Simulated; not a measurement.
# Molecular dynamics of Si$_{8}$HClO$_{16}$

input.yaml

```yaml
accuracy: low
crystal:
  lattice:
    - [7.398733, 0.0, 0.0]
    - [0.0, 7.398733, 0.0]
    - [0.0, 0.0, 21.473891]
  atoms:
    - { symbol: Si, position: [0.75, 0.25, 0.1327046] }
    - { symbol: Si, position: [0.0, 0.5, 0.0465682] }
    - { symbol: O, position: [0.875, 0.125, 0.1757727] }
    - { symbol: O, position: [0.625, 0.375, 0.1757727] }
    - { symbol: O, position: [0.625, 0.125, 0.0896364] }
    - { symbol: O, position: [0.875, 0.375, 0.0896364] }
    - { symbol: Si, position: [0.25, 0.75, 0.1327046] }
    - { symbol: Si, position: [0.5, 0.0, 0.0465682] }
    - { symbol: O, position: [0.375, 0.625, 0.1757727] }
    - { symbol: O, position: [0.125, 0.875, 0.1757727] }
    - { symbol: O, position: [0.125, 0.625, 0.0896364] }
    - { symbol: O, position: [0.375, 0.875, 0.0896364] }
    - { symbol: Si, position: [0.75, 0.75, 0.3049773] }
    - { symbol: Si, position: [0.0, 0.0, 0.2188409] }
    - { symbol: O, position: [0.875, 0.625, 0.3480455] }
    - { symbol: O, position: [0.625, 0.875, 0.3480455] }
    - { symbol: O, position: [0.625, 0.625, 0.2619091] }
    - { symbol: O, position: [0.875, 0.875, 0.2619091] }
    - { symbol: Si, position: [0.25, 0.25, 0.3049773] }
    - { symbol: Si, position: [0.5, 0.5, 0.2188409] }
    - { symbol: O, position: [0.375, 0.125, 0.3480455] }
    - { symbol: O, position: [0.125, 0.375, 0.3480455] }
    - { symbol: O, position: [0.125, 0.125, 0.2619091] }
    - { symbol: O, position: [0.375, 0.375, 0.2619091] }
    - { symbol: Cl, position: [0.9640849, 0.892464, 0.5367609] }
    - { symbol: H, position: [0.8379237, 0.9943902, 0.5577166] }
basis:
  ecutwfc: 500.0
kpoints:
  mp_grid: { grid: [2, 2, 1] }
hamiltonian:
  xc: r2scan
  dispersion: d3bj
  pseudopotentials: { kind: paw, paw: { folder: soft_1 } }
scf:
  occupations: { method: fermi_dirac, width: 0.05 }
  lower_state_search: "off"
md:
  timestep: 0.5
  n_steps: 190
  ensemble: nve
  initial_velocities: zero
  seed: 214848
  initial_site_velocities:
    - { site: 24, velocity: [0.0, 0.0, -0.051444] }
    - { site: 25, velocity: [0.0, 0.0, -0.051444] }
  constraints: [{ sites: [1, 4, 5, 7, 10, 11] }]
```

Command:

```bash
$ dft run input.yaml --threads 4 --pin off --max-ram 10240MiB --backend cpu --events-out ev --progress --plain --runs-dir out
```

It starts from an unrelaxed structure (largest force component 1.75 eV/Å).

Output, in part (step lines):

```
md step     0: t =     0.00 fs  T =  1934.1 K  F+E_penalty+E_count = -15318.73918504 eV  E_kin = 5.000012 eV  conserved = -15313.73917349 eV  (25 SCF iters)
[... lines left out ...]
```

The steps, from the saved trajectory:

```tsv
time (fs)	T (K)	potential energy less start (eV)	conserved less start (meV/atom)
0	1934	0.000	0.00
3	1951	-0.045	0.00
6	1984	-0.130	-0.01
9	2010	-0.195	-0.01
12	2025	-0.234	0.00
15	2046	-0.290	0.00
18	2080	-0.378	-0.01
21	2110	-0.456	-0.01
24	2127	-0.498	-0.01
27	2143	-0.539	0.00
30	2174	-0.620	0.00
33	2212	-0.720	-0.01
36	2240	-0.792	-0.01
39	2256	-0.832	-0.01
42	2272	-0.875	-0.01
45	2290	-0.920	-0.01
48	2290	-0.920	-0.01
51	2267	-0.860	-0.01
54	2243	-0.798	-0.01
57	2218	-0.735	-0.02
60	2151	-0.562	-0.03
63	2023	-0.231	-0.01
66	1956	-0.057	0.01
69	2105	-0.441	-0.01
72	2341	-1.055	-0.07
75	2429	-1.280	-0.05
78	2404	-1.217	-0.05
81	2280	-0.895	0.00
84	2151	-0.562	-0.03
87	1977	-0.111	-0.02
90	1812	0.315	-0.04
93	1586	0.900	-0.01
```

The run went to its last step. The conserved energy stayed within 0.068 meV per atom of its start (net change -0.019 meV per atom), so the integration is sound. A run of 0.095 ps of so small a system gives no equilibrium averages. Limits of this set-up: coarse k mesh, slab without dipole correction, low accuracy level.

Mean squared displacements from the first frame to the last: Si 0.01 Å², O 0.17 Å², Cl 18.42 Å², H 16.94 Å².

Last frame:

```xyz
26
Lattice="7.3987 0.0000 0.0000 0.0000 7.3987 0.0000 0.0000 0.0000 21.4739" Properties=species:S:1:pos:R:3
Si 5.555 1.839 2.865
Si 0.000 3.699 1.000
O 6.485 0.920 3.748
O 4.592 2.745 3.722
O 4.624 0.925 1.925
O 6.474 2.775 1.925
Si 1.840 5.556 2.865
Si 3.699 0.000 1.000
O 2.742 4.591 3.719
O 0.909 6.477 3.763
O 0.925 4.624 1.925
O 2.775 6.474 1.925
Si 5.468 5.434 6.419
Si -0.005 0.009 4.722
O 5.297 4.417 7.768
O 4.573 5.764 7.721
O 4.595 4.654 5.360
O 6.281 6.384 5.380
Si 1.856 1.854 6.694
Si 3.615 3.618 4.684
O 2.649 1.191 7.841
O 1.154 2.579 7.858
O 0.978 0.994 5.551
O 2.729 2.731 5.662
Cl 7.843 7.199 7.336
H 8.349 6.896 8.496
```

The run took 48 min on 4 threads of Arm Neoverse V1, with other jobs on the host, peak memory 3.6 GiB.
